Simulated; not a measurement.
**BN: clusters**

This session works out what cutting a small cluster costs and what it does to the gap, starting from BN.

Computed with an electronic-structure code (DFT PBE, scalar-relativistic, plane waves, PAW, unless a step's input says otherwise).

1 further run of the same task is left out (set aside as unsound or not needed).

## (1) Starting point

The structure is hexagonal, space group P6_3mc (No. 186). The conventional cell has a = 2.555 Å, b = 2.555 Å, c = 4.225 Å, α = 90.00°, β = 90.00°, γ = 120.00°. B (site symmetry 3m) has 4 N at 1.57 to 1.58 Å as nearest neighbours. Around N (site symmetry 3m) lie 4 B at 1.57 to 1.58 Å.

Coordinates:

```cif
data_structure
_symmetry_space_group_name_H-M 'P 1'
_symmetry_Int_Tables_number 1
_cell_length_a 2.5546
_cell_length_b 2.5546
_cell_length_c 4.2245
_cell_angle_alpha 90.000
_cell_angle_beta 90.000
_cell_angle_gamma 120.000
_cell_volume 23.88
loop_
_atom_site_label
_atom_site_type_symbol
_atom_site_fract_x
_atom_site_fract_y
_atom_site_fract_z
_atom_site_occupancy
B1 B 0.66667 0.33333 0.99981 1
B2 B 0.33333 0.66667 0.49981 1
N1 N 0.66667 0.33333 0.62519 1
N2 N 0.33333 0.66667 0.12519 1
```

It goes back to an entry of the Materials Project, which need not be the stable form.

It is the result of an earlier relaxation at this level (volume 5.97 Å³/atom; gap on the mesh: 5.23 eV).

## (2) Building the cluster of 16 host atoms with H caps, cut as a sphere about cell point 3/8

The cluster is cut from the relaxed crystal and set in a periodic box with vacuum round it. Its excess energy counts from the bulk, -271.1207 eV an atom. Each H cap counts from half an H2 molecule (-15.872 eV in a separate run).

The cell holds 8 B, 8 N, 22 H: a = 13.300 Å, b = 13.900 Å, c = 13.000 Å, α = 90.00°, β = 90.00°, γ = 90.00°.

## (3) Relaxing it

The input, input.yaml:

```yaml
crystal:
  lattice:
    - [13.3, 0.0, 0.0]
    - [0.0, 13.9, 0.0]
    - [0.0, 0.0, 13.0]
  atoms:
    - { symbol: B, position: [0.4519815771, 0.4268033383, 0.4049245414] }
    - { symbol: B, position: [0.3559447314, 0.5859638605, 0.4049245414] }
    - { symbol: B, position: [0.5480184229, 0.5859638605, 0.4049245414] }
    - { symbol: B, position: [0.4519815771, 0.3206963235, 0.5674058697] }
    - { symbol: B, position: [0.3559447314, 0.4798568457, 0.5674058697] }
    - { symbol: B, position: [0.5480184229, 0.4798568457, 0.5674058697] }
    - { symbol: B, position: [0.4519815771, 0.6390173679, 0.5674058697] }
    - { symbol: B, position: [0.6440552686, 0.6390173679, 0.5674058697] }
    - { symbol: "N", position: [0.4519815771, 0.4268033383, 0.6081523817] }
    - { symbol: "N", position: [0.3559447314, 0.5859638605, 0.6081523817] }
    - { symbol: "N", position: [0.5480184229, 0.5859638605, 0.6081523817] }
    - { symbol: "N", position: [0.4519815771, 0.3206963235, 0.4456710534] }
    - { symbol: "N", position: [0.3559447314, 0.4798568457, 0.4456710534] }
    - { symbol: "N", position: [0.5480184229, 0.4798568457, 0.4456710534] }
    - { symbol: "N", position: [0.4519815771, 0.6390173679, 0.4456710534] }
    - { symbol: "N", position: [0.6440552686, 0.6390173679, 0.4456710534] }
    - { symbol: H, position: [0.4519815771, 0.4268033383, 0.3133860798] }
    - { symbol: H, position: [0.3559447314, 0.5859638605, 0.3133860798] }
    - { symbol: H, position: [0.2830189214, 0.6262501691, 0.4358655034] }
    - { symbol: H, position: [0.5480184229, 0.5859638605, 0.3133860798] }
    - { symbol: H, position: [0.3790557671, 0.2804100148, 0.5983468317] }
    - { symbol: H, position: [0.5249073872, 0.2804100148, 0.5983468317] }
    - { symbol: H, position: [0.2830189214, 0.4395705371, 0.5983468317] }
    - { symbol: H, position: [0.6209442329, 0.4395705371, 0.5983468317] }
    - { symbol: H, position: [0.4519815771, 0.7195899852, 0.5983468317] }
    - { symbol: H, position: [0.7169810786, 0.5987310593, 0.5983468317] }
    - { symbol: H, position: [0.6440552686, 0.7195899852, 0.5983468317] }
    - { symbol: H, position: [0.4519815771, 0.4268033383, 0.6866139202] }
    - { symbol: H, position: [0.3559447314, 0.5859638605, 0.6866139202] }
    - { symbol: H, position: [0.2934368942, 0.6204949822, 0.5816315571] }
    - { symbol: H, position: [0.5480184229, 0.5859638605, 0.6866139202] }
    - { symbol: H, position: [0.38947374, 0.2861652018, 0.4191502288] }
    - { symbol: H, position: [0.5144894143, 0.2861652018, 0.4191502288] }
    - { symbol: H, position: [0.2934368942, 0.445325724, 0.4191502288] }
    - { symbol: H, position: [0.61052626, 0.445325724, 0.4191502288] }
    - { symbol: H, position: [0.4519815771, 0.7080796113, 0.4191502288] }
    - { symbol: H, position: [0.7065631058, 0.6044862463, 0.4191502288] }
    - { symbol: H, position: [0.6440552686, 0.7080796113, 0.4191502288] }
basis:
  ecutwfc: 420
kpoints:
  mp_grid: { grid: [1, 1, 1] }
hamiltonian:
  xc: pbe
scf:
  occupations: { method: gaussian, width: 0.05 }
output:
  forces: true
  eigenvalues: true
  populations: true
  write_density: true
  write_potential: true
  elf: true
  volumetric_format: npy
relax:
  adjacent_minimum: "off"
  f_tol: 0.03
  max_steps: 40
```

Run with:

```console
$ dft run input.yaml --threads 4 --pin off --max-ram 11264MiB --backend cpu --events-out ev --progress --plain --runs-dir out
```

The program printed, shortened:

```text
Warning: RAYON_NUM_THREADS=4 ignored (pool sized by the plan → 4); use --threads N
[...]
Pseudopotentials: kind: paw
Pseudopotential: B, paw, valence charge 3, recommended cutoff 420 eV (normal), B.paw
Pseudopotential: N, paw, valence charge 5, recommended cutoff 420 eV (normal), N.paw
Pseudopotential: H, paw, valence charge 1, recommended cutoff 420 eV (normal), H.paw
Functional definition: PBE
[...]
Crystal: 38 atoms, lattice volume = 2403.310 Å³
Basis set: ecut = 420 eV, 46961 PW (Γ), exchange–correlation on 180×192×180 points (8 copies of the dense FFT grid, shifted against one another)
Bands: 81, of which v1, the nominal top of the filled ones, is band 43 counted from 1 (42 counted from 0)
Symmetry: 1 space group operations
Space group: P1 (ITA 1), of the structure as read, at distance tolerance 1.3e-4 Å
k-points: 1
[...]
SCF iter   1: F=—  HF=-4684.850694 eV  |F-HF|=—  |Δ(HF+E_count)|=         —  Δρ=2.21e-3  dr2=3.10e-1  ethr=1.77e-3  ⟨swp⟩=9.0  Hψ=526  notcnv=0  defer=20
[...]
relax step   1: F+E_penalty+E_count = -4684.79112761 eV  Δ(F+E_penalty+E_count) = +0.000e0 eV  max|allowed force component| = 1.193e0 eV/Å  Δτ_max = 0.0000 Å  (6 SCF iters, dr2 threshold 2.25e-5 eV, accepted)
[...]
relax step   3: F+E_penalty+E_count = -4685.37236720 eV  Δ(F+E_penalty+E_count) = -4.898e-2 eV  max|allowed force component| = 1.529e-1 eV/Å  Δτ_max = 0.0283 Å  (5 SCF iters, dr2 threshold 8.28e-6 eV, accepted)
[...]
relax step   4: F+E_penalty+E_count = -4685.37782779 eV  Δ(F+E_penalty+E_count) = -5.461e-3 eV  max|allowed force component| = 6.838e-2 eV/Å  Δτ_max = 0.0309 Å  (5 SCF iters, dr2 threshold 2.18e-6 eV, accepted)
[...]
SCF iter   4: F=—  HF=-4685.378941 eV  |F-HF|=—  |Δ(HF+E_count)|=   1.84e-4  Δρ=1.13e-5  dr2=2.27e-6  ethr=4.68e-8  ⟨swp⟩=2.0  Hψ=89  notcnv=0  defer=32
```

## (4) The log goes on: cluster of 16 atoms cut as a sphere about cell point 3/8, cut bonds capped with H

The log, continued:

```text
SCF iter   5: F=—  HF=-4685.378941 eV  |F-HF|=—  |Δ(HF+E_count)|=   1.51e-7  Δρ=3.96e-6  dr2=2.74e-7  ethr=2.63e-9  ⟨swp⟩=2.0  Hψ=92  notcnv=0  defer=32
SCF iter   6: F=-4685.378941 eV  HF=-4685.378941 eV  |F-HF|=7.53e-9  |Δ(HF+E_count)|=   4.38e-8  Δρ=9.24e-7  dr2=1.19e-8  ethr=1.16e-10  ⟨swp⟩=19.0  Hψ=676  notcnv=0
SCF 5 converged in 6 iterations: F = -4685.378941 eV  dr2 = 1.19e-8
relax step   5: F+E_penalty+E_count = -4685.37894074 eV  Δ(F+E_penalty+E_count) = -1.113e-3 eV  max|allowed force component| = 1.082e-2 eV/Å  Δτ_max = 0.0170 Å  (6 SCF iters, accepted)
WARN: The output density's exchange-correlation potential varies sharply where the density is thin. Do not read a vacuum level from v_tot or v_xc, or from such a field of the output density. On a cell that repeats whose density bears no net charge and no dipole along the vacuum's axis use v_es (v_loc + v_h of the components); under efield.dipole_correction with no amplitude use v_es + v_field, which holds any external_charges[].barrier, or the levels of the report's work_function block, which leave it out; under a non-zero efield.amplitude the vacuum is tilted and has no level; on a cell that repeats and bears such a dipole with no correction it is tilted too, and efield.dipole_correction with no amplitude gives each side of its ramp a level where efield: is served; in a cell that repeats whose density bears a net charge (total_charge, or a fill off its count) it is curved and has none; of a slab under crystal.periodic whose density bears no net charge use v_es, which has a level on each side, short of where the two are joined; of another it falls or rises all the way out and has none; of a slab beside external_charges read slab_vacuum_level instead, which it has where they leave it neutral. The grid or the basis barely resolves most such structure, and the values can differ between equally converged runs; as a rule a tighter scf.convergence.dr2_threshold does not remove it. Where the density itself ripples (under the LDA too) a higher basis.ecutwfc lessens it. The files hold the spikes' plane waves up to the density's cutoff. Files: v_tot_of_output_density and the like, and their columns of v_z.tsv (output.write_potential); v_xc_of_output_density and the like, and their columns of v_comp_z.tsv (output.write_potential_components). Measured: with its Gaussian average of σ = 0.25 Å subtracted twice, the exchange-correlation potential is over 0.1 eV at 1859 of the grid points where the equally averaged density (valence and model cores) is under 1e-3 e/Å³, and 0.947 eV at the most among them, at an averaged density of 8.8e-6 e/Å³. The input density's (outcome.potential() and, of a run that writes arrays, v_tot and v_xc) is over 0.1 eV, so measured, at 1853 points of its own thin density, 0.954 eV at the most. See output.write_potential in the manual, Limitations
SCF converged after 6 iterations
Free energy (F): -4685.378941 eV
Harris-Foulkes:  -4685.378941 eV  (|F-HF|=7.53e-9)
Internal energy: -4685.378941 eV  (E = F + TS)
E sigma→0 (E₀):  -4685.378941 eV
Fermi energy:    -2.851663 eV
--- Per-component energies (eV) ---
  E_band       = -987.616224
  E_kinetic    = 1769.428452
  E_local      = -20545.933618  (includes V_loc(G=0)·N_el)
  E_nonlocal   = 492.566934
  E_hartree    = 9331.662858
  E_xc         = -936.377137
  E_vxc        = -1171.666629  (∫ρ·V_xc dr)
  E_paw        = -1664.333072  (= ΣΔE_a)
  E_vpaw       = -195.309634  (= ΣTr[D̂ρ^β])
  E_aug_tail   = -0.028436  (compensation charges beyond the density's cutoff)
  E_ewald      = 6867.635078
  E_smearing   = -0.000000  (= −TS)
  E_closure    = -0.000000  (closes the sum)
  Σ components = -4685.378941   (vs F -4685.378941, Δ=0.00e0)
--- Forces (eV/Å), atoms counted from 1 ---
  atom   1  B      0.00243387     0.00114683    -0.00114367
  atom   2  B     -0.00116834     0.00068144    -0.01082491
  atom   3  B      0.00030151    -0.00264737    -0.00108851
  atom   4  B     -0.00077194    -0.00447708    -0.00089889
  atom   5  B      0.00021091    -0.00028869     0.00300561
  atom   6  B     -0.00474896     0.00261632    -0.00183778
  atom   7  B      0.00045115    -0.00007324     0.00299940
  atom   8  B      0.00352268     0.00292673    -0.00096199
  atom   9  N     -0.00121643     0.00371052    -0.00713118
  atom  10  N     -0.00666279     0.00391518    -0.00281406
  atom  11  N     -0.00377547    -0.00088371    -0.00712451
  atom  12  N      0.00174136    -0.00740281    -0.00089969
  atom  13  N      0.00364645    -0.00566176     0.00198827
  atom  14  N      0.00126144    -0.00076649     0.00027593
  atom  15  N      0.00678800    -0.00029198     0.00203084
  atom  16  N      0.00722848     0.00209316    -0.00083962
  atom  17  H      0.00053696    -0.00110484     0.00422212
  atom  18  H     -0.00854841     0.00497932     0.00094080
  atom  19  H      0.00121357    -0.00063974     0.00649743
  atom  20  H      0.00125117     0.00007841     0.00420767
  atom  21  H      0.00047836     0.00111632     0.00182260
  atom  22  H     -0.00166443     0.00231761     0.00273523
  atom  23  H      0.00123373     0.00284975     0.00192025
  atom  24  H      0.00241765    -0.00145380     0.00105001
  atom  25  H     -0.00177144    -0.00245572     0.00195789
  atom  26  H     -0.00277238     0.00018871     0.00275818
  atom  27  H     -0.00069204    -0.00106009     0.00188837
  atom  28  H      0.00094754    -0.00320869     0.00037430
  atom  29  H      0.00047559    -0.00027127    -0.00200871
  atom  30  H      0.00613047    -0.00351674     0.00122754
  atom  31  H      0.00324495     0.00080017     0.00038631
  atom  32  H      0.00247327     0.00208382    -0.00058450
  atom  33  H     -0.00222210     0.00394472    -0.00014436
  atom  34  H     -0.00282440     0.00267841    -0.00368401
  atom  35  H     -0.00050408     0.00026271     0.00409836
  atom  36  H     -0.00368663     0.00107404    -0.00367546
  atom  37  H     -0.00447970    -0.00006674    -0.00018125
  atom  38  H     -0.00046858    -0.00319992    -0.00057028
  max |Σ_I F_I| component: 2.63e-5 eV/Å
--- Band table (eV) ---
  k-point 0: bands = ["-22.7967", "-21.9905", "-21.9490", "-21.0556", "-20.8263", "-20.6090", "-20.3711", "-20.0613", "-13.3534", "-13.0473", "-12.9382", "-12.7439", "-12.4166", "-12.3130", "-12.1995", "-12.1717", "-11.9077", "-11.8761", "-11.4540", "-10.3590", "-10.2642", "-9.9376", "-9.6972", "-9.6371", "-9.3943", "-9.2281", "-8.7735", "-8.7571", "-8.5993", "-8.5460", "-8.0184", "-7.9577", "-7.7405", "-7.1197", "-6.7029", "-6.6617", "-6.2545", "-6.0642", "-5.8362", "-5.6955", "-5.6926", "-5.4686", "-5.3214", "-0.3820", "-0.0495", "0.1437", "0.3931", "0.5473", "0.7514", "0.9836", "1.0705", "1.0972", "1.1460", "1.3542", "1.4247", "1.5692", "1.6300", "1.6987", "1.7991", "1.8192", "1.9281", "1.9846", "2.0059", "2.1655", "2.2926", "2.3732", "2.4102", "2.4254", "2.5256", "2.6165", "2.6699", "2.7372", "2.8062", "2.8255", "2.8638", "2.9586", "3.1161", "3.1890", "3.2172", "3.2406", "3.4019"]
--- Relaxed structure (5 steps of the walk, 5 accepted, 0 SCFs on fresh bases) ---
  F+E_penalty+E_count = -4685.37894074 eV   max|allowed force component| = 1.082e-2 eV/Å
  atoms:
    - { symbol: B, position: [0.4505034903542254, 0.42672066296492706, 0.40231045813026656] }
    - { symbol: B, position: [0.35313286174711084, 0.5875111871545577, 0.4018130521512518] }
    - { symbol: B, position: [0.5473577546168338, 0.5872414573415466, 0.4023087316488901] }
    - { symbol: B, position: [0.4519002886726464, 0.3154823659023766, 0.5713075690747444] }
    - { symbol: B, position: [0.3531065366994464, 0.4767598579254742, 0.5690210056177822] }
    - { symbol: B, position: [0.5494978930071001, 0.4790425173830301, 0.569620902772675] }
    - { symbol: B, position: [0.45336137902589935, 0.64291958458529, 0.5690183061495551] }
    - { symbol: B, position: [0.6487453342269339, 0.6416817215560207, 0.5712977335052858] }
    - { symbol: N, position: [0.45119547823962575, 0.42517512248198247, 0.6063883473407915] }
    - { symbol: N, position: [0.35720218411568605, 0.5852643984481913, 0.608677186063584] }
    - { symbol: N, position: [0.5491014174283452, 0.5874313709376774, 0.6063852859876404] }
    - { symbol: N, position: [0.4520818149012887, 0.3200158504417197, 0.4473926895089715] }
    - { symbol: N, position: [0.35664860285019384, 0.4805276346169537, 0.44675980714784813] }
    - { symbol: N, position: [0.5452174366178173, 0.4814089524829069, 0.44596788525396835] }
    - { symbol: N, position: [0.4517180198356637, 0.638098184576616, 0.44675792918068735] }
    - { symbol: N, position: [0.6447302607885841, 0.6392774490710548, 0.4473874286882098] }
    - { symbol: H, position: [0.45031449004458823, 0.42379205037806167, 0.30902061379839485] }
    - { symbol: H, position: [0.35569008728059637, 0.5860941522196222, 0.30851650149907167] }
    - { symbol: H, position: [0.2775322443667148, 0.6292689220648933, 0.4324443139384588] }
    - { symbol: H, position: [0.5499060247446591, 0.5888588277219645, 0.30901984267233984] }
    - { symbol: H, position: [0.37562008019719384, 0.27546706444037045, 0.6000477739951446] }
    - { symbol: H, position: [0.5283004412521998, 0.27610631074840963, 0.6005095135189992] }
    - { symbol: H, position: [0.2773374104766108, 0.4378328647972881, 0.6005593213224159] }
    - { symbol: H, position: [0.624183504659512, 0.4377817570093096, 0.5998961623321063] }
    - { symbol: H, position: [0.4507027672861094, 0.7251630481791529, 0.6005594736230901] }
    - { symbol: H, position: [0.7225753829437412, 0.5980291471061258, 0.6004964834371009] }
    - { symbol: H, position: [0.646852977299979, 0.7248891483446658, 0.6000585606541186] }
    - { symbol: H, position: [0.4516522474372981, 0.42184692083123976, 0.6850163315234881] }
    - { symbol: H, position: [0.35207970860076676, 0.5880954790970097, 0.6871243679990761] }
    - { symbol: H, position: [0.29455574669546225, 0.6198675326059507, 0.5812417250846061] }
    - { symbol: H, position: [0.5523390246867648, 0.5887285838669323, 0.6850130938927461] }
    - { symbol: H, position: [0.39163491738864403, 0.2832963940598529, 0.4188702082703603] }
    - { symbol: H, position: [0.5131873091069191, 0.28421685562140964, 0.41897231223163145] }
    - { symbol: H, position: [0.29327913025828795, 0.4480198725967295, 0.4192588933532103] }
    - { symbol: H, position: [0.6075512411855719, 0.44698411842405045, 0.4184666012545561] }
    - { symbol: H, position: [0.4494390003341915, 0.7068629631320968, 0.41925969331461127] }
    - { symbol: H, position: [0.7076916257793887, 0.6065665772625518, 0.418944492968683] }
    - { symbol: H, position: [0.6477422731473997, 0.7077314355219866, 0.41888126989363605] }
--- Löwdin populations: 38 sites ---
  site symbol       q [e]
     0      B      2.8747
     1      B      3.1246
     2      B      2.8747
     3      B      3.1237
     4      B      2.8898
     5      B      2.9055
     6      B      2.8899
     7      B      3.1237
     8      N      5.3512
     9      N      5.4189
    10      N      5.3512
    11      N      5.4192
    12      N      5.3539
    13      N      5.3578
    14      N      5.3539
    15      N      5.4192
    16      H      0.9795
    17      H      0.9756
    18      H      1.0172
    19      H      0.9795
    20      H      0.9862
    21      H      0.9841
    22      H      0.9837
    23      H      0.9808
    24      H      0.9835
    25      H      0.9846
    26      H      0.9859
    27      H      0.6815
    28      H      0.6739
    29      H      0.6591
    30      H      0.6815
    31      H      0.6644
    32      H      0.6668
    33      H      0.6703
    34      H      0.6819
    35      H      0.6703
    36      H      0.6665
    37      H      0.6644
  spilling = 0.011008 (of n_electrons = 86.000000)
```

It took 30 s on 4 threads of Arm Neoverse V1, shared host; peak memory 1.3 GiB.

The steps of the relaxation:

```csv
step,energy from step 1 (eV/cell),largest force component (eV/Å)
1,0.0000,1.1929
2,-0.5323,0.3639
3,-0.5812,0.1529
4,-0.5867,0.0684
5,-0.5878,0.0108
```

Step 1 is the start.

The atom that moved most is H19, by 0.10 Å.

Per atom:

| atom | Löwdin electrons |
| --- | --- |
| B1 | 2.87 |
| B2 | 3.12 |
| B3 | 2.87 |
| B4 | 3.12 |
| B5 | 2.89 |
| B6 | 2.91 |
| B7 | 2.89 |
| B8 | 3.12 |
| N9 | 5.35 |
| N10 | 5.42 |
| N11 | 5.35 |
| N12 | 5.42 |
| N13 | 5.35 |
| N14 | 5.36 |
| N15 | 5.35 |
| N16 | 5.42 |
| H17 | 0.98 |
| H18 | 0.98 |
| H19 | 1.02 |
| H20 | 0.98 |
| H21 | 0.99 |
| H22 | 0.98 |
| H23 | 0.98 |
| H24 | 0.98 |
| H25 | 0.98 |
| H26 | 0.98 |
| H27 | 0.99 |
| H28 | 0.68 |
| H29 | 0.67 |
| H30 | 0.66 |
| H31 | 0.68 |
| H32 | 0.66 |
| H33 | 0.67 |
| H34 | 0.67 |
| H35 | 0.68 |
| H36 | 0.67 |
| H37 | 0.67 |
| H38 | 0.66 |

The Löwdin counts miss 0.95 of the 86 electrons, which the atomic orbitals do not span, so they are no charges.

Density in a lattice plane of the grid's cell (edges 13.90 and 13.00 Å, at 0.449 of the third edge), which holds B and N and H.

Ten even steps from ' ' (0.00 e/Å³) to '@' (3.68 e/Å³):
```
                                                
                                                
                                                
                                                
                                                
                  ..++::                        
              ....--@@**      ....--..          
              ......--::      ......            
              ::--..          ==::              
              ##@@--....    ::@@%%::            
              ..::......      ::....            
                    --..                        
                    ..                          
                                                
                                                
                                                
                                                
                                                
```
Columns run along the first of these edges and rows up along the second, over one cell in 24 and 18 even steps from the bottom left corner. Atoms in the plane (fractional): B at (0.43, 0.40), B at (0.32, 0.57), B at (0.64, 0.57), N at (0.43, 0.61), N at (0.32, 0.45), N at (0.64, 0.45), H at (0.42, 0.31), H at (0.73, 0.60), H at (0.42, 0.69), H at (0.71, 0.42).

ELF in the same plane.

Ten even steps from '0' (0.00) to '9' (1.00):
```
000000000000000000000000
000000000000000000000000
000000000000000000000000
000000000263000000000000
000000000698000001562000
000000221698100029998100
000002542816302279999200
000001300766102029996100
000000289300004882000000
000000442823106169810000
000000356501103669950000
000000000899100001100000
000000004999100000000000
000000006998000000000000
000000002660000000000000
000000000000000000000000
000000000000000000000000
000000000000000000000000
```
Columns run along the first of these edges and rows up along the second, over one cell in 24 and 18 even steps from the bottom left corner. Atoms in the plane (fractional): B at (0.43, 0.40), B at (0.32, 0.57), B at (0.64, 0.57), N at (0.43, 0.61), N at (0.32, 0.45), N at (0.64, 0.45), H at (0.42, 0.31), H at (0.73, 0.60), H at (0.42, 0.69), H at (0.71, 0.42).

Both are smooth fields of the valence electrons: close to the nuclei they are not physical.

Outside the cores ELF peaks at 1.00 beside H, off the lines to its neighbours, 1.0 Å from H; 1.00 at H; 0.94 on the N–B line, 0.8 Å from N.

[end of part 1 of 2]
